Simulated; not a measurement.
# C5H5F3: a spread of methods and bases

Aim: run C5H5F3 under a spread of inputs, and see what each costs and gives.

Program: an electronic-structure code, Gaussian basis. Level of theory: the settings change from run to run. These are calculated values, not measurements.

## 1. The relaxed structure

An earlier PBE0-D4 in a triple-zeta def2 set relaxation fixed the geometry.

SMILES `FC1=CC[C@H](F)[C@H]1F`, 13 atoms, charge 0, spin multiplicity 1.

Atoms are counted from 1 here; the program's logs count them from 0.

Bond lengths: F1–C2 1.327 Å, C2–C3 1.324 Å, C2–C7 1.487 Å, C3–C4 1.496 Å, C3–H9 1.082 Å, C4–C5 1.533 Å, C4–H10 1.093 Å, C4–H11 1.095 Å, C5–F6 1.384 Å, C5–C7 1.531 Å, C5–H12 1.092 Å, C7–F8 1.387 Å, C7–H13 1.094 Å. Angles: F1–C2–C3 126.5°, F1–C2–C7 119.3°, C3–C2–C7 114.2°, C2–C3–C4 110.7°, C2–C3–H9 124.9°, C4–C3–H9 124.4°, C3–C4–C5 104.2°, C3–C4–H10 112.9°, C3–C4–H11 111.9°, C5–C4–H10 108.8°, C5–C4–H11 112.0°, H10–C4–H11 107.1°, C4–C5–F6 109.6°, C4–C5–C7 107.0°, C4–C5–H12 113.7°, F6–C5–C7 108.9°, F6–C5–H12 107.7°, C7–C5–H12 110.0° and more.

As a file:

```
F    -2.1012   -1.5976   -0.0974
C    -0.9948   -0.8739    0.0145
C     0.0337   -1.1266    0.8095
C     1.0953   -0.0856    0.6462
C     0.4592    0.9591   -0.2786
F     0.1500    2.0952    0.4482
C    -0.8365    0.3479   -0.8178
F    -0.7057    0.0162   -2.1582
H     0.1059   -1.9746    1.4777
H     1.3665    0.3959    1.5892
H     2.0143   -0.5033    0.2233
H     1.1029    1.2608   -1.1073
H    -1.6692    1.0519   -0.7344
```

## 2. B3LYP5/cc-pVDZ

This run has coordinates scaled by 0.92.

in.yaml

```yaml
crystal:
  periodic: [false, false, false]
  atoms:
    - {symbol: F, position_ang: [-1.933063, -1.469829, -0.089630]}
    - {symbol: C, position_ang: [-0.915185, -0.803958, 0.013322]}
    - {symbol: C, position_ang: [0.031013, -1.036457, 0.744736]}
    - {symbol: C, position_ang: [1.007698, -0.078791, 0.594480]}
    - {symbol: C, position_ang: [0.422465, 0.882380, -0.256289]}
    - {symbol: F, position_ang: [0.138040, 1.927558, 0.412349]}
    - {symbol: C, position_ang: [-0.769606, 0.320101, -0.752352]}
    - {symbol: F, position_ang: [-0.649250, 0.014876, -1.985573]}
    - {symbol: H, position_ang: [0.097412, -1.816622, 1.359478]}
    - {symbol: H, position_ang: [1.257145, 0.364269, 1.462053]}
    - {symbol: H, position_ang: [1.853200, -0.463080, 0.205405]}
    - {symbol: H, position_ang: [1.014658, 1.159951, -1.018737]}
    - {symbol: H, position_ang: [-1.535668, 0.967768, -0.675625]}
basis:
  gaussian: {orbitals: cc-pVDZ}
hamiltonian: {xc: {name: B3LYP5}}
```

Run with:

```sh
> dft run in.yaml --threads 4 --pin off --events-out ev --progress --plain --max-ram 11315MiB
```

Standard output:

```text
Functional definition: B3LYP5
  name "B3LYP5"
  cite "Stephens, Devlin, Chabalowski & Frisch, J. Phys. Chem. 98, 11623 (1994) doi:10.1021/j100096a001"
  cite "Becke, Phys. Rev. A 38, 3098 (1988) doi:10.1103/PhysRevA.38.3098"
  cite "Lee, Yang & Parr, Phys. Rev. B 37, 785 (1988) doi:10.1103/PhysRevB.37.785"
  cite "Vosko, Wilk & Nusair, Can. J. Phys. 58, 1200 (1980) doi:10.1139/p80-159"
  parameter a0 = 0.2
  parameter ax = 0.72
  parameter ac = 0.81
  exchange = (1 - a0 - ax)*slater_x + ax*b88_x + a0*exact_x
  correlation = (1 - ac)*vwn5_c + ac*lyp_c
1598 factors; their error is unknown
mean field evaluation 1: about -13397.6394 eV, gradient 6.1e1 eV
mean field evaluation 2: about -13394.9422 eV, gradient 7.0e1 eV
mean field evaluation 4: about -13406.0645 eV, gradient 4.3e0 eV
mean field evaluation 8: about -13406.0926 eV, gradient 4.8e-2 eV
mean field evaluation 16: about -13406.0768 eV, gradient 8.2e-5 eV
mean field -13406.07677325 eV, -492.6642344517 hartree, gradient 8.2e-5 eV, S^2 0.000000; 0 other end points of the search recorded, 0 dependent functions left out
reference -13406.07696895 eV, -492.6642416437 hartree; 31, 31 occupied and 106, 106 virtual orbitals, 1598 factors
Total energy: -13406.07696895 eV, -492.6642416437 hartree
```

Wall time 1.4 s (4 threads of AMD EPYC 7R43, shared host).

## 3. PBE/def2-TZVPD

Options: high accuracy.

in.yaml

```yaml
crystal:
  periodic: [false, false, false]
  atoms:
    - {symbol: F, position_ang: [-2.101155, -1.597640, -0.097423]}
    - {symbol: C, position_ang: [-0.994766, -0.873867, 0.014480]}
    - {symbol: C, position_ang: [0.033710, -1.126583, 0.809495]}
    - {symbol: C, position_ang: [1.095324, -0.085643, 0.646174]}
    - {symbol: C, position_ang: [0.459201, 0.959109, -0.278575]}
    - {symbol: F, position_ang: [0.150043, 2.095172, 0.448205]}
    - {symbol: C, position_ang: [-0.836529, 0.347936, -0.817774]}
    - {symbol: F, position_ang: [-0.705706, 0.016170, -2.158231]}
    - {symbol: H, position_ang: [0.105883, -1.974589, 1.477693]}
    - {symbol: H, position_ang: [1.366462, 0.395944, 1.589188]}
    - {symbol: H, position_ang: [2.014347, -0.503348, 0.223266]}
    - {symbol: H, position_ang: [1.102889, 1.260817, -1.107323]}
    - {symbol: H, position_ang: [-1.669204, 1.051922, -0.734375]}
basis:
  gaussian: {orbitals: def2-TZVPD}
hamiltonian: {xc: {name: PBE}}
accuracy: high
output: {forces: true}
```

Same command.

Standard output:

```text
Functional definition: PBE
  name "PBE"
  cite "Perdew, Burke & Ernzerhof, Phys. Rev. Lett. 77, 3865 (1996) doi:10.1103/PhysRevLett.77.3865"
  parent pbe
  parameter kappa = 0.804
  parameter beta = 0.06672455060314922
  exchange = pbe_x(kappa = kappa, mu = beta*pi^2/3)
  correlation = pbe_c(beta = beta)
5697 factors; integrals over basis functions are off by at most 4.0e-9 eV
mean field evaluation 1: about -13395.2556 eV, gradient 7.3e1 eV
mean field evaluation 2: about -13374.0697 eV, gradient 1.1e2 eV
mean field evaluation 4: about -13407.0143 eV, gradient 1.4e1 eV
mean field evaluation 8: about -13407.3929 eV, gradient 2.8e-1 eV
mean field evaluation 16: about -13407.3861 eV, gradient 3.4e-4 eV
mean field -13407.38614092 eV, -492.7123528261 hartree, gradient 2.9e-8 eV, S^2 0.000000; 0 other end points of the search recorded, 0 dependent functions left out
the calculation of the forces begins
reference -13407.38614660 eV, -492.7123530349 hartree; 31, 31 occupied and 319, 319 virtual orbitals, 5697 factors
Total energy: -13407.38614660 eV, -492.7123530349 hartree
Atom 0 at    -2.101155    -1.597640    -0.097423 Å, force    -0.669719    -0.437389    -0.066151 eV/Å
Atom 1 at    -0.994766    -0.873867     0.014480 Å, force    -0.016382     0.303989    -0.193041 eV/Å
Atom 2 at     0.033710    -1.126583     0.809495 Å, force     0.406096    -0.127698     0.328199 eV/Å
Atom 3 at     1.095324    -0.085643     0.646174 Å, force     0.020619    -0.093325     0.029157 eV/Å
Atom 4 at     0.459201     0.959109    -0.278575 Å, force     0.113905    -0.273184    -0.162528 eV/Å
Atom 5 at     0.150043     2.095172     0.448205 Å, force    -0.140174     0.668360     0.396705 eV/Å
Atom 6 at    -0.836529     0.347936    -0.817774 Å, force    -0.064221     0.057126     0.383155 eV/Å
Atom 7 at    -0.705706     0.016170    -2.158231 Å, force     0.042812    -0.184234    -0.817235 eV/Å
Atom 8 at     0.105883    -1.974589     1.477693 Å, force     0.028287    -0.207363     0.166092 eV/Å
Atom 9 at     1.366462     0.395944     1.589188 Å, force     0.089622     0.111908     0.222585 eV/Å
Atom 10 at     2.014347    -0.503348     0.223266 Å, force     0.238625    -0.090651    -0.080951 eV/Å
Atom 11 at     1.102889     1.260817    -1.107323 Å, force     0.176281     0.073051    -0.229760 eV/Å
Atom 12 at    -1.669204     1.051922    -0.734375 Å, force    -0.225752     0.199412     0.023773 eV/Å
Dipole moment:     0.332969    -0.083491     0.239473 e Å
```

Run time: 38 s. Hardware: 4 threads of AMD EPYC 7R43, shared host; peak memory 4.1 GiB.

Largest force 0.839 eV/Å, dipole 2.01 D.

## 4. B3LYP/cc-pVDZ

This run has D3(BJ) dispersion, high accuracy, the search for lower states set to full.

in.yaml: that of step 3 with these lines changed.

```diff
@@ -17,5 +17,6 @@
 basis:
-  gaussian: {orbitals: def2-TZVPD}
-hamiltonian: {xc: {name: PBE}}
+  gaussian: {orbitals: cc-pVDZ}
+hamiltonian: {xc: {name: B3LYP}, dispersion: d3bj}
 accuracy: high
+scf: {lower_state_search: full}
 output: {forces: true}
```

The command is unchanged.

Standard output:

```text
Functional definition: B3LYP
  name "B3LYP"
  cite "Stephens, Devlin, Chabalowski & Frisch, J. Phys. Chem. 98, 11623 (1994) doi:10.1021/j100096a001"
  cite "Becke, Phys. Rev. A 38, 3098 (1988) doi:10.1103/PhysRevA.38.3098"
  cite "Lee, Yang & Parr, Phys. Rev. B 37, 785 (1988) doi:10.1103/PhysRevB.37.785"
  cite "Vosko, Wilk & Nusair, Can. J. Phys. 58, 1200 (1980) doi:10.1139/p80-159"
  parameter a0 = 0.2
  parameter ax = 0.72
  parameter ac = 0.81
  exchange = (1 - a0 - ax)*slater_x + ax*b88_x + a0*exact_x
  correlation = (1 - ac)*vwn_rpa_c + ac*lyp_c
3246 factors; integrals over basis functions are off by at most 3.5e-9 eV
mean field evaluation 1: about -13410.6969 eV, gradient 5.0e1 eV
mean field evaluation 2: about -13411.0359 eV, gradient 5.0e1 eV
mean field evaluation 4: about -13416.1659 eV, gradient 1.4e1 eV
mean field evaluation 8: about -13416.5845 eV, gradient 5.8e-1 eV
mean field evaluation 16: about -13416.5853 eV, gradient 5.7e-5 eV
mean field -13416.58526629 eV, -493.0504144479 hartree, gradient 4.1e-8 eV, S^2 0.000000; 0 other end points of the search recorded, 0 dependent functions left out
the calculation of the forces begins
reference -13416.58530740 eV, -493.0504159588 hartree; 31, 31 occupied and 106, 106 virtual orbitals, 3246 factors
Total energy: -13417.08443856 eV, -493.0687586906 hartree
Atom 0 at    -2.101155    -1.597640    -0.097423 Å, force    -0.533231    -0.339704    -0.054813 eV/Å
Atom 1 at    -0.994766    -0.873867     0.014480 Å, force    -0.121482     0.146015    -0.148367 eV/Å
Atom 2 at     0.033710    -1.126583     0.809495 Å, force     0.263977    -0.112960     0.244010 eV/Å
Atom 3 at     1.095324    -0.085643     0.646174 Å, force     0.089401    -0.007022     0.002912 eV/Å
Atom 4 at     0.459201     0.959109    -0.278575 Å, force     0.019723    -0.014502    -0.047026 eV/Å
Atom 5 at     0.150043     2.095172     0.448205 Å, force    -0.114854     0.410571     0.286006 eV/Å
Atom 6 at    -0.836529     0.347936    -0.817774 Å, force     0.043170     0.035564     0.081474 eV/Å
Atom 7 at    -0.705706     0.016170    -2.158231 Å, force     0.043292    -0.132392    -0.497415 eV/Å
Atom 8 at     0.105883    -1.974589     1.477693 Å, force     0.017184    -0.238594     0.179535 eV/Å
Atom 9 at     1.366462     0.395944     1.589188 Å, force     0.072498     0.153369     0.246925 eV/Å
Atom 10 at     2.014347    -0.503348     0.223266 Å, force     0.261566    -0.126707    -0.111146 eV/Å
Atom 11 at     1.102889     1.260817    -1.107323 Å, force     0.156714     0.026192    -0.255430 eV/Å
Atom 12 at    -1.669204     1.051922    -0.734375 Å, force    -0.197960     0.200171     0.073335 eV/Å
Dipole moment:     0.298954    -0.080881     0.218715 e Å
```

Wall time 7 s (4 threads of AMD EPYC 7R43, shared host); peak memory 0.75 GiB.

Largest force 0.635 eV/Å, dipole 1.82 D.

## 5. r2SCAN50/x2c-TZVPPall

Set apart from the defaults: D3(BJ) dispersion.

in.yaml: that of step 4 with these lines changed.

```diff
@@ -17,6 +17,3 @@
 basis:
-  gaussian: {orbitals: cc-pVDZ}
-hamiltonian: {xc: {name: B3LYP}, dispersion: d3bj}
-accuracy: high
-scf: {lower_state_search: full}
-output: {forces: true}
+  gaussian: {orbitals: x2c-TZVPPall}
+hamiltonian: {xc: {name: r2SCAN50}, dispersion: d3bj}
```

Same command.

Standard output:

```text
Warning: the engine holds no damping parameters fitted to this dispersion correction and functional, so the run takes those fitted to r2scan50 beside the three-body term, which d3bj leaves out (hamiltonian.dispersion, under Limitations)
Functional definition: r2SCAN50
  name "r2SCAN50"
  cite "Bursch, Neugebauer, Ehlert & Grimme, J. Chem. Phys. 156, 134105 (2022) doi:10.1063/5.0086040"
  cite "Furness, Kaplan, Ning, Perdew & Sun, J. Phys. Chem. Lett. 11, 8208 (2020) doi:10.1021/acs.jpclett.0c02405"
  cite "Furness, Kaplan, Ning, Perdew & Sun, J. Phys. Chem. Lett. 11, 9248 (2020) doi:10.1021/acs.jpclett.0c03077"
  parent r2scan
  parameter a = 0.5
  parameter k0 = 0.174
  parameter k1 = 0.065
  parameter a1 = 4.9479
  exchange = (1 - a)*r2scan_x(k0 = k0, k1 = k1, a1 = a1) + a*exact_x
  correlation = r2scan_c
1925 factors; their error is unknown
mean field evaluation 1: about -13417.2512 eV, gradient 4.5e1 eV
mean field evaluation 2: about -13418.9020 eV, gradient 3.5e1 eV
mean field evaluation 4: about -13421.3440 eV, gradient 2.7e0 eV
mean field evaluation 8: about -13421.3626 eV, gradient 8.4e-2 eV
mean field evaluation 16: about -13421.4372 eV, gradient 3.4e-4 eV
mean field -13421.43723637 eV, -493.2287210596 hartree, gradient 3.1e-5 eV, S^2 0.000000; 0 other end points of the search recorded, 0 dependent functions left out
reference -13421.43724249 eV, -493.2287212847 hartree; 31, 31 occupied and 287, 287 virtual orbitals, 1925 factors
Total energy: -13421.53787917 eV, -493.2324196144 hartree
Relativity: scalar
```

Wall time 6 s (4 threads of AMD EPYC 7R43, shared host); peak memory 0.85 GiB.

## 6. BHLYP/def2-TZVPP

Options: coordinates scaled by 1.12, high accuracy, the search for lower states set to off.

in.yaml

```yaml
crystal:
  periodic: [false, false, false]
  atoms:
    - {symbol: F, position_ang: [-2.353294, -1.789357, -0.109114]}
    - {symbol: C, position_ang: [-1.114138, -0.978731, 0.016218]}
    - {symbol: C, position_ang: [0.037755, -1.261773, 0.906635]}
    - {symbol: C, position_ang: [1.226763, -0.095920, 0.723715]}
    - {symbol: C, position_ang: [0.514305, 1.074202, -0.312004]}
    - {symbol: F, position_ang: [0.168049, 2.346593, 0.501990]}
    - {symbol: C, position_ang: [-0.936912, 0.389688, -0.915907]}
    - {symbol: F, position_ang: [-0.790391, 0.018110, -2.417219]}
    - {symbol: H, position_ang: [0.118589, -2.211540, 1.655016]}
    - {symbol: H, position_ang: [1.530438, 0.443458, 1.779890]}
    - {symbol: H, position_ang: [2.256069, -0.563750, 0.250058]}
    - {symbol: H, position_ang: [1.235236, 1.412115, -1.240202]}
    - {symbol: H, position_ang: [-1.869508, 1.178153, -0.822500]}
basis:
  gaussian: {orbitals: def2-TZVPP}
hamiltonian: {xc: {name: BHLYP}}
accuracy: high
scf: {lower_state_search: off}
output: {forces: true}
```

Launched as before.

Standard output:

```text
Functional definition: BHLYP
  name "BHLYP"
  cite "Becke, J. Chem. Phys. 98, 1372 (1993) doi:10.1063/1.464304"
  cite "Becke, Phys. Rev. A 38, 3098 (1988) doi:10.1103/PhysRevA.38.3098"
  cite "Lee, Yang & Parr, Phys. Rev. B 37, 785 (1988) doi:10.1103/PhysRevB.37.785"
  parameter a = 0.5
  exchange = (1 - a)*b88_x + a*exact_x
  correlation = lyp_c
these checks for a lower state are left out or cut short: stability, starts, cluster_reference, orbital_swaps, neighbouring_geometries, increment
5716 factors; integrals over basis functions are off by at most 3.3e-8 eV
mean field evaluation 1: about -13406.0814 eV, gradient 4.6e1 eV
mean field evaluation 2: about -13405.4214 eV, gradient 5.4e1 eV
mean field evaluation 4: about -13409.9980 eV, gradient 3.3e0 eV
mean field evaluation 8: about -13410.1624 eV, gradient 3.0e-1 eV
mean field evaluation 16: about -13410.1626 eV, gradient 4.0e-4 eV
mean field -13410.16263423 eV, -492.8143870731 hartree, gradient 3.1e-8 eV, S^2 0.000000; 0 other end points of the search recorded, 0 dependent functions left out
the calculation of the forces begins
reference -13410.16266492 eV, -492.8143882011 hartree; 31, 31 occupied and 287, 287 virtual orbitals, 5716 factors
Total energy: -13410.16266492 eV, -492.8143882011 hartree
Atom 0 at    -2.353294    -1.789357    -0.109114 Å, force     4.298941     2.765716     0.486862 eV/Å
Atom 1 at    -1.114138    -0.978731     0.016218 Å, force     2.550550    -0.458061     1.473802 eV/Å
Atom 2 at     0.037755    -1.261773     0.906635 Å, force    -2.948170     1.099607    -2.637343 eV/Å
Atom 3 at     1.226763    -0.095920     0.723715 Å, force    -0.418015     0.269708     0.124114 eV/Å
Atom 4 at     0.514305     1.074202    -0.312004 Å, force    -0.123871    -0.096472    -0.183470 eV/Å
Atom 5 at     0.168049     2.346593     0.501990 Å, force     0.889647    -3.841352    -2.379584 eV/Å
Atom 6 at    -0.936912     0.389688    -0.915907 Å, force    -0.169055    -0.236928     0.356804 eV/Å
Atom 7 at    -0.790391     0.018110    -2.417219 Å, force    -0.250898     1.092651     4.480187 eV/Å
Atom 8 at     0.118589    -2.211540     1.655016 Å, force    -0.289673     2.895380    -2.273387 eV/Å
Atom 9 at     1.530438     0.443458     1.779890 Å, force    -1.060658    -1.549603    -3.004200 eV/Å
Atom 10 at     2.256069    -0.563750     0.250058 Å, force    -3.064405     1.314360     1.180495 eV/Å
Atom 11 at     1.235236     1.412115    -1.240202 Å, force    -2.191351    -0.814602     2.864560 eV/Å
Atom 12 at    -1.869508     1.178153    -0.822500 Å, force     2.776958    -2.440404    -0.488839 eV/Å
Dipole moment:     0.565832    -0.087721     0.368623 e Å
Checks for a lower state left out: stability, starts, cluster_reference, orbital_swaps, neighbouring_geometries, increment
```

Wall time 29 s (4 threads of AMD EPYC 7R43, shared host); peak memory 3.1 GiB.

Largest force 5.135 eV/Å, dipole 3.27 D.

## 7. wB97/def2-mTZVP

Options: coordinates scaled by 0.92, a grid of angular degree 11, the search for lower states set to off.

in.yaml

```yaml
crystal:
  periodic: [false, false, false]
  atoms:
    - {symbol: F, position_ang: [-1.933063, -1.469829, -0.089630]}
    - {symbol: C, position_ang: [-0.915185, -0.803958, 0.013322]}
    - {symbol: C, position_ang: [0.031013, -1.036457, 0.744736]}
    - {symbol: C, position_ang: [1.007698, -0.078791, 0.594480]}
    - {symbol: C, position_ang: [0.422465, 0.882380, -0.256289]}
    - {symbol: F, position_ang: [0.138040, 1.927558, 0.412349]}
    - {symbol: C, position_ang: [-0.769606, 0.320101, -0.752352]}
    - {symbol: F, position_ang: [-0.649250, 0.014876, -1.985573]}
    - {symbol: H, position_ang: [0.097412, -1.816622, 1.359478]}
    - {symbol: H, position_ang: [1.257145, 0.364269, 1.462053]}
    - {symbol: H, position_ang: [1.853200, -0.463080, 0.205405]}
    - {symbol: H, position_ang: [1.014658, 1.159951, -1.018737]}
    - {symbol: H, position_ang: [-1.535668, 0.967768, -0.675625]}
basis:
  gaussian: {orbitals: def2-mTZVP, final_grid: {core_spheres: 5, valence_spheres: 4, degree: 11}}
hamiltonian: {xc: {name: wB97}}
scf: {lower_state_search: off}
output: {forces: true}
```

The command is unchanged.

Standard output:

```text
Functional definition: wB97
  name "wB97"
  cite "Chai & Head-Gordon, J. Chem. Phys. 128, 084106 (2008) doi:10.1063/1.2834918"
  cite "Becke, J. Chem. Phys. 107, 8554 (1997) doi:10.1063/1.475007"
  parameter omega = 0.4/bohr
  parameter cx1 = 1.13116
  parameter cx2 = -2.74915
  parameter cx3 = 12.0900
  parameter cx4 = -5.71642
  parameter css1 = -2.55352
  parameter css2 = 11.8926
  parameter css3 = -26.9452
  parameter css4 = 17.0927
  parameter cos1 = 3.99051
  parameter cos2 = -17.0066
  parameter cos3 = 1.07292
  parameter cos4 = 8.88211
  # The coefficients of nought are those of the uniform gas.
  exchange = spin_sum(e_x_unif_sr(omega)*poly(b97_u_x, 1, cx1, cx2, cx3, cx4)) + exact_x_lr(omega)
  correlation = spin_sum(e_c_pw_same_spin*poly(b97_u_same, 1, css1, css2, css3, css4))
      + integral(e_c_pw_opposite_spin*poly(b97_u_opposite, 1, cos1, cos2, cos3, cos4))
these checks for a lower state are left out or cut short: stability, starts, cluster_reference, orbital_swaps, neighbouring_geometries, increment
1569 factors; their error is unknown
478 factors; integrals over basis functions are off by at most 1.0e-5 eV
mean field evaluation 1: about -13410.4145 eV, gradient 5.1e1 eV
mean field evaluation 2: about -13413.4456 eV, gradient 3.3e1 eV
mean field evaluation 4: about -13415.2471 eV, gradient 2.4e0 eV
mean field evaluation 8: about -13415.3260 eV, gradient 2.0e-1 eV
mean field evaluation 16: about -13415.2499 eV, gradient 3.9e-3 eV
mean field -13415.24993023 eV, -493.0013417531 hartree, gradient 5.0e-6 eV, S^2 0.000000; 0 other end points of the search recorded, 0 dependent functions left out
the calculation of the forces begins
reference -13415.24992414 eV, -493.0013415292 hartree; 31, 31 occupied and 136, 136 virtual orbitals, 1569 factors
Total energy: -13415.24992414 eV, -493.0013415292 hartree
Atom 0 at    -1.933063    -1.469829    -0.089630 Å, force    -7.198036    -4.647600    -0.838449 eV/Å
Atom 1 at    -0.915185    -0.803958     0.013322 Å, force    -1.610064     1.128616    -1.197639 eV/Å
Atom 2 at     0.031013    -1.036457     0.744736 Å, force     3.297504    -2.382872     3.855093 eV/Å
Atom 3 at     1.007698    -0.078791     0.594480 Å, force     2.267237    -0.193438     0.537023 eV/Å
Atom 4 at     0.422465     0.882380    -0.256289 Å, force     1.301176    -0.411614    -1.131703 eV/Å
Atom 5 at     0.138040     1.927558     0.412349 Å, force    -1.497416     6.258336     3.873843 eV/Å
Atom 6 at    -0.769606     0.320101    -0.752352 Å, force    -0.993856     1.564834     0.174827 eV/Å
Atom 7 at    -0.649250     0.014876    -1.985573 Å, force     0.429874    -1.808382    -7.127524 eV/Å
Atom 8 at     0.097412    -1.816622     1.359478 Å, force     0.254194    -3.295375     2.569259 eV/Å
Atom 9 at     1.257145     0.364269     1.462053 Å, force     1.141810     1.667389     3.323477 eV/Å
Atom 10 at     1.853200    -0.463080     0.205405 Å, force     3.318623    -1.451892    -1.370283 eV/Å
Atom 11 at     1.014658     1.159951    -1.018737 Å, force     2.386105     0.970274    -3.209128 eV/Å
Atom 12 at    -1.535668     0.967768    -0.675625 Å, force    -3.097151     2.601724     0.541203 eV/Å
Dipole moment:     0.267804    -0.069630     0.191780 e Å
Checks for a lower state left out: stability, starts, cluster_reference, orbital_swaps, neighbouring_geometries, increment
```

It took 1.6 s on 4 threads of AMD EPYC 7R43, shared host.

Largest force 8.609 eV/Å, dipole 1.62 D.

(Part 1 of 2 ends here.)
